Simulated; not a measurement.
# CH6GaNO2: a spread of methods and bases

How do the results and run time of CH6GaNO2 respond when the settings are drawn wide?

Computed with an electronic-structure code, Gaussian basis. Level: the settings change from run to run.

## Step 1: The geometry

An earlier PBE0-D4 in a triple-zeta def2 set relaxation fixed the geometry.

SMILES `C[O][Ga]([NH2])[OH]`, 11 atoms, charge 0, spin multiplicity 1.

Atoms are counted from 1 here; the program's logs count them from 0.

Bond lengths: C1–O2 1.408 Å, C1–H6 1.096 Å, C1–H7 1.096 Å, C1–H8 1.096 Å, O2–Ga3 1.771 Å, Ga3–N4 1.810 Å, Ga3–O5 1.785 Å, N4–H9 1.007 Å, N4–H10 1.006 Å, O5–H11 0.958 Å. Angles: O2–C1–H6 109.7°, O2–C1–H7 113.2°, O2–C1–H8 109.7°, H6–C1–H7 108.0°, H6–C1–H8 108.0°, H7–C1–H8 108.0°, C1–O2–Ga3 122.4°, O2–Ga3–N4 119.2°, O2–Ga3–O5 115.6°, N4–Ga3–O5 125.1°, Ga3–N4–H9 119.1°, Ga3–N4–H10 121.2°, H9–N4–H10 111.2°, Ga3–O5–H11 114.6°.

## Step 2: RPBE/ANO-RCC-VTZP

Input file in.yaml:

```yaml
crystal:
  periodic: [false, false, false]
  atoms:
    - {symbol: C, position_ang: [-1.248516, -1.377308, 0.966319]}
    - {symbol: O, position_ang: [-0.460609, -0.214446, 1.063103]}
    - {symbol: Ga, position_ang: [0.421581, 0.453137, -0.319962]}
    - {symbol: N, position_ang: [1.509120, 1.877764, -0.068346]}
    - {symbol: O, position_ang: [0.222816, -0.428553, -1.858744]}
    - {symbol: H, position_ang: [-2.281639, -1.148269, 1.250708]}
    - {symbol: H, position_ang: [-1.261365, -1.808208, -0.041214]}
    - {symbol: H, position_ang: [-0.869101, -2.139164, 1.656535]}
    - {symbol: H, position_ang: [1.420523, 2.418103, 0.776675]}
    - {symbol: H, position_ang: [1.800754, 2.453456, -0.840065]}
    - {symbol: H, position_ang: [0.746446, -0.086521, -2.585008]}
basis:
  gaussian: {orbitals: ANO-RCC-VTZP}
hamiltonian: {xc: {name: RPBE}}
output: {forces: true}
```

Run with:

```bash
$ dft run in.yaml --threads 4 --pin off --events-out ev --progress --plain --max-ram 10444MiB
```

Log (excerpt; [...] marks lines left out):

```text
Functional definition: RPBE
  name "RPBE"
  cite "Hammer, Hansen & Nørskov, Phys. Rev. B 59, 7413 (1999) doi:10.1103/PhysRevB.59.7413"
  cite "Perdew, Burke & Ernzerhof, Phys. Rev. Lett. 77, 3865 (1996) doi:10.1103/PhysRevLett.77.3865"
[...]
1670 factors; their error is unknown
[...]
mean field -59622.31693169 eV, -2191.0797337816 hartree, gradient 2.7e-5 eV, S^2 0.000000; 0 other end points of the search recorded, 0 dependent functions left out
[...]
reference -59622.31701858 eV, -2191.0797369749 hartree; 33, 33 occupied and 214, 214 virtual orbitals, 1670 factors
Total energy: -59622.31701858 eV, -2191.0797369749 hartree
Relativity: scalar
Atom 0 at    -1.248516    -1.377308     0.966319 Å, force    -0.295255    -0.462529    -0.101433 eV/Å
Atom 1 at    -0.460609    -0.214446     1.063103 Å, force     0.160784     0.464845     0.601636 eV/Å
Atom 2 at     0.421581     0.453137    -0.319962 Å, force     0.137840     0.307337    -0.046111 eV/Å
Atom 3 at     1.509120     1.877764    -0.068346 Å, force     0.262693    -0.102391     0.093101 eV/Å
Atom 4 at     0.222816    -0.428553    -1.858744 Å, force    -0.363259    -0.563540    -0.237542 eV/Å
Atom 5 at    -2.281639    -1.148269     1.250708 Å, force    -0.253875     0.048477     0.070374 eV/Å
Atom 6 at    -1.261365    -1.808208    -0.041214 Å, force    -0.038828    -0.133058    -0.189695 eV/Å
Atom 7 at    -0.869101    -2.139164     1.656535 Å, force     0.085476    -0.192061     0.168218 eV/Å
Atom 8 at     1.420523     2.418103     0.776675 Å, force    -0.055905     0.213024     0.299873 eV/Å
Atom 9 at     1.800754     2.453456    -0.840065 Å, force     0.071789     0.213815    -0.293869 eV/Å
Atom 10 at     0.746446    -0.086521    -2.585008 Å, force     0.288539     0.206081    -0.364554 eV/Å
Dipole moment:     0.168022     0.333789    -0.202830 e Å
```

Run time: 8 s. Hardware: 4 threads of Arm Neoverse V1, shared host; peak memory 0.5 GiB.

Largest force 0.777 eV/Å, dipole 2.04 D.

## Step 3: PBE-QIDH/aug-cc-pVDZ

This run has charge -1, multiplicity 2, atoms shaken by 0.15 Å, density fitting with cc-pVTZ-jkfit.

Input file in.yaml:

```yaml
crystal:
  periodic: [false, false, false]
  atoms:
    - {symbol: C, position_ang: [-1.201650, -1.528127, 1.114523]}
    - {symbol: O, position_ang: [-0.545870, -0.258753, 0.934233]}
    - {symbol: Ga, position_ang: [0.315039, 0.443089, -0.090713]}
    - {symbol: N, position_ang: [1.872519, 1.831555, -0.176950]}
    - {symbol: O, position_ang: [0.244977, -0.487190, -1.837543]}
    - {symbol: H, position_ang: [-2.447810, -1.240215, 1.277142]}
    - {symbol: H, position_ang: [-1.286029, -1.737532, -0.039595]}
    - {symbol: H, position_ang: [-0.888825, -2.304887, 1.765205]}
    - {symbol: H, position_ang: [1.195259, 2.308876, 0.883135]}
    - {symbol: H, position_ang: [1.964280, 2.504883, -0.905788]}
    - {symbol: H, position_ang: [0.690356, 0.268748, -2.825830]}
basis:
  gaussian: {orbitals: aug-cc-pVDZ, fitting: {mean_field: cc-pVTZ-jkfit}}
total_charge: -1
magnetization: {spin_polarized: true, initial_magnetization: 1}
hamiltonian: {xc: {name: PBE-QIDH}}
```

The command is unchanged.

Log (excerpt; [...] marks lines left out):

```text
Functional definition: PBE-QIDH
  name "PBE-QIDH"
  cite "Brémond, Sancho-García, Pérez-Jiménez & Adamo, J. Chem. Phys. 141, 031101 (2014) doi:10.1063/1.4890314"
  cite "Perdew, Burke & Ernzerhof, Phys. Rev. Lett. 77, 3865 (1996) doi:10.1103/PhysRevLett.77.3865"
[...]
703 factors; integrals over basis functions are off by at most 2.9e-1 eV
[...]
mean field -59055.92349436 eV, -2170.2651588750 hartree, gradient 8.9e-6 eV, S^2 0.757235; 8 other end points of the search recorded, 0 dependent functions left out
13 core orbitals not correlated: weight in the atoms' cores, before any rotation towards them, 1.000 or more for the frozen orbitals, at most 0.000 for the correlated occupied ones
reference -59055.92352257 eV, -2170.2651599117 hartree; 21, 20 occupied and 148, 149 virtual orbitals, 703 factors
second order -28.04409079 eV of doubles, -0.00000000 eV of singles
Total energy: -59065.27155283 eV, -2170.6086936876 hartree
```

It took 30 s on 4 threads of Arm Neoverse V1, shared host; peak memory 0.82 GiB.

⟨S²⟩ 0.757.

## Step 4: wB97/cc-pVTZ

Input file in.yaml:

```yaml
crystal:
  periodic: [false, false, false]
  atoms:
    - {symbol: C, position_ang: [-1.248516, -1.377308, 0.966319]}
    - {symbol: O, position_ang: [-0.460609, -0.214446, 1.063103]}
    - {symbol: Ga, position_ang: [0.421581, 0.453137, -0.319962]}
    - {symbol: N, position_ang: [1.509120, 1.877764, -0.068346]}
    - {symbol: O, position_ang: [0.222816, -0.428553, -1.858744]}
    - {symbol: H, position_ang: [-2.281639, -1.148269, 1.250708]}
    - {symbol: H, position_ang: [-1.261365, -1.808208, -0.041214]}
    - {symbol: H, position_ang: [-0.869101, -2.139164, 1.656535]}
    - {symbol: H, position_ang: [1.420523, 2.418103, 0.776675]}
    - {symbol: H, position_ang: [1.800754, 2.453456, -0.840065]}
    - {symbol: H, position_ang: [0.746446, -0.086521, -2.585008]}
basis:
  gaussian: {orbitals: cc-pVTZ}
hamiltonian: {xc: {name: wB97}}
```

Launched as before.

Log (excerpt; [...] marks lines left out):

```text
Functional definition: wB97
  name "wB97"
  cite "Chai & Head-Gordon, J. Chem. Phys. 128, 084106 (2008) doi:10.1063/1.2834918"
  cite "Becke, J. Chem. Phys. 107, 8554 (1997) doi:10.1063/1.475007"
[...]
  # The coefficients of nought are those of the uniform gas.
[...]
      + integral(e_c_pw_opposite_spin*poly(b97_u_opposite, 1, cos1, cos2, cos3, cos4))
1396 factors; their error is unknown
423 factors; integrals over basis functions are off by at most 2.0e-5 eV
[...]
mean field -59105.34679178 eV, -2172.0814315551 hartree, gradient 2.4e-5 eV, S^2 0.000000; 0 other end points of the search recorded, 0 dependent functions left out
reference -59105.34677942 eV, -2172.0814311007 hartree; 33, 33 occupied and 214, 214 virtual orbitals, 1396 factors
Total energy: -59105.34677942 eV, -2172.0814311007 hartree
```

Run time: 7.5 s. Hardware: 4 threads of Arm Neoverse V1, shared host; peak memory 0.5 GiB.

## Step 5: RPBE/def2-TZVPD

Options: finite nuclei, D4 dispersion, the search for lower states set to off.

Changes to in.yaml since step 4:

```diff
@@ -15,3 +15,4 @@
 basis:
-  gaussian: {orbitals: cc-pVTZ}
-hamiltonian: {xc: {name: wB97}}
+  gaussian: {orbitals: def2-TZVPD, nuclear_model: gaussian}
+hamiltonian: {xc: {name: RPBE}, dispersion: d4}
+scf: {lower_state_search: off}
```

The command is unchanged.

Log (excerpt; [...] marks lines left out):

```text
Functional definition: RPBE
  name "RPBE"
  cite "Hammer, Hansen & Nørskov, Phys. Rev. B 59, 7413 (1999) doi:10.1103/PhysRevB.59.7413"
  cite "Perdew, Burke & Ernzerhof, Phys. Rev. Lett. 77, 3865 (1996) doi:10.1103/PhysRevLett.77.3865"
[...]
1403 factors; their error is unknown
[...]
mean field -59098.94510558 eV, -2171.8461739263 hartree, gradient 2.0e-6 eV, S^2 0.000000; 0 other end points of the search recorded, 0 dependent functions left out
reference -59098.94516434 eV, -2171.8461760856 hartree; 33, 33 occupied and 229, 229 virtual orbitals, 1403 factors
Total energy: -59099.65101054 eV, -2171.8721154549 hartree
Checks for a lower state left out: stability, starts, cluster_reference, orbital_swaps, neighbouring_geometries, increment
```

It took 1.8 s on 4 threads of Arm Neoverse V1, shared host; peak memory 0.37 GiB.

## Step 6: SVWN5/def2-SVPD

Set apart from the defaults: unrestricted orbitals, atoms shaken by 0.08 Å.

Input file in.yaml:

```yaml
crystal:
  periodic: [false, false, false]
  atoms:
    - {symbol: C, position_ang: [-1.186270, -1.362763, 1.079416]}
    - {symbol: O, position_ang: [-0.556523, -0.185988, 1.045539]}
    - {symbol: Ga, position_ang: [0.286494, 0.451520, -0.432035]}
    - {symbol: N, position_ang: [1.453631, 2.013279, -0.121890]}
    - {symbol: O, position_ang: [0.139534, -0.500181, -1.868624]}
    - {symbol: H, position_ang: [-2.417470, -1.083326, 1.203493]}
    - {symbol: H, position_ang: [-1.229860, -1.624323, -0.120420]}
    - {symbol: H, position_ang: [-0.775946, -2.063981, 1.820927]}
    - {symbol: H, position_ang: [1.424301, 2.292692, 0.676314]}
    - {symbol: H, position_ang: [1.807894, 2.455588, -0.828465]}
    - {symbol: H, position_ang: [0.770890, -0.146613, -2.467438]}
basis:
  gaussian: {orbitals: def2-SVPD}
magnetization: {spin_polarized: true, initial_magnetization: 0}
hamiltonian: {xc: {name: SVWN5}}
```

The command is unchanged.

Log:

```text
Functional definition: SVWN5
  name "SVWN5"
  cite "Dirac, Proc. Camb. Phil. Soc. 26, 376 (1930) doi:10.1017/S0305004100016108"
  cite "Slater, Phys. Rev. 81, 385 (1951) doi:10.1103/PhysRev.81.385"
  cite "Vosko, Wilk & Nusair, Can. J. Phys. 58, 1200 (1980) doi:10.1139/p80-159"
  exchange = slater_x
  correlation = vwn5_c
1513 factors; their error is unknown
mean field evaluation 1: about -58925.4202 eV, gradient 8.3e1 eV
mean field evaluation 2: about -58783.2640 eV, gradient 1.8e2 eV
mean field evaluation 4: about -58948.3990 eV, gradient 2.8e1 eV
mean field evaluation 8: about -58951.2132 eV, gradient 3.5e-1 eV
mean field evaluation 16: about -58951.1451 eV, gradient 1.8e-4 eV
mean field -58951.14514991 eV, -2166.4146257379 hartree, gradient 1.2e-5 eV, S^2 0.000000; 0 other end points of the search recorded, 0 dependent functions left out
reference -58951.14520135 eV, -2166.4146276281 hartree; 33, 33 occupied and 139, 139 virtual orbitals, 1513 factors
Total energy: -58951.14520135 eV, -2166.4146276281 hartree
```

It took 1.8 s on 4 threads of Arm Neoverse V1, shared host; peak memory 0.26 GiB.

⟨S²⟩ 0.000.

(Part 1 of 2 ends here.)
